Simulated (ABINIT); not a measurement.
A run of ABINIT 10.8.3 (patched build) is set up as follows.

File run.abi:

```
# Datasets: ground state, then fixed potential
ndtset 2

# Pseudopotentials
pp_dirpath "./"
pseudos "Zr.upf, B.upf"

# Structure
structure "poscar:POSCAR"
natom 2

# Plane-wave basis
ecut 38.0

# Exchange and correlation
ixc 11

# Bands and occupations
occopt 7
tsmear 0.136 eV

# Spin
nsppol 2
spinat
     0.0000000000     0.0000000000     0.5000000000
     0.0000000000     0.0000000000     0.0000000000
spinmagntarget 0.0

# SCF cycle
nstep 100

# Output
iomode 3
prtwf 0
prteig 0
prtebands 0
enunit 1
prtden1 1

# Dataset 1
kptopt1 1
ngkpt1 8 8 8
nshiftk1 1
shiftk1 0.0 0.0 0.0
nband1 12
tolvrs1 1.0e-10

# Dataset 2: bands along G-X-W-K-G-L-U-W-L-K
iscf2 -2
getden2 1
nband2 16
nbdbuf2 2
tolwfr2 1.0e-12
kptopt2 -9
ndivsm2 5
prteig2 1
kptbounds2
     0.0000000000     0.0000000000     0.0000000000
     0.5000000000     0.0000000000     0.5000000000
     0.5000000000     0.2500000000     0.7500000000
     0.3750000000     0.3750000000     0.7500000000
     0.0000000000     0.0000000000     0.0000000000
     0.5000000000     0.5000000000     0.5000000000
     0.6250000000     0.2500000000     0.6250000000
     0.5000000000     0.2500000000     0.7500000000
     0.5000000000     0.5000000000     0.5000000000
     0.3750000000     0.3750000000     0.7500000000
```

POSCAR

```
ZrB
1.0
    0.0000000000      2.3250000000      2.3250000000
    2.3250000000      0.0000000000      2.3250000000
    2.3250000000      2.3250000000      0.0000000000
Zr B
1 1
Direct
    0.0000000000      0.0000000000      0.0000000000  Zr
    0.5000000000      0.5000000000      0.5000000000  B
```

Potentials or basis: PseudoDojo NC SR PBE v0.5 stringent.

Command:

```bash
$ abinit run.abi > log 2>&1
```

(1) Predict the pressure.

Answers

(1) 35.0 GPa.

Caveat: the pressure on the cell as given is tens of GPa; the total moment is fixed, so each spin has its own Fermi level.

Time and hardware: a run of the PBE band structure behind this (2 atoms in its input) needed 2.2 min (wall time) on one thread of Arm Neoverse V1. The host was shared, so the time is rough.
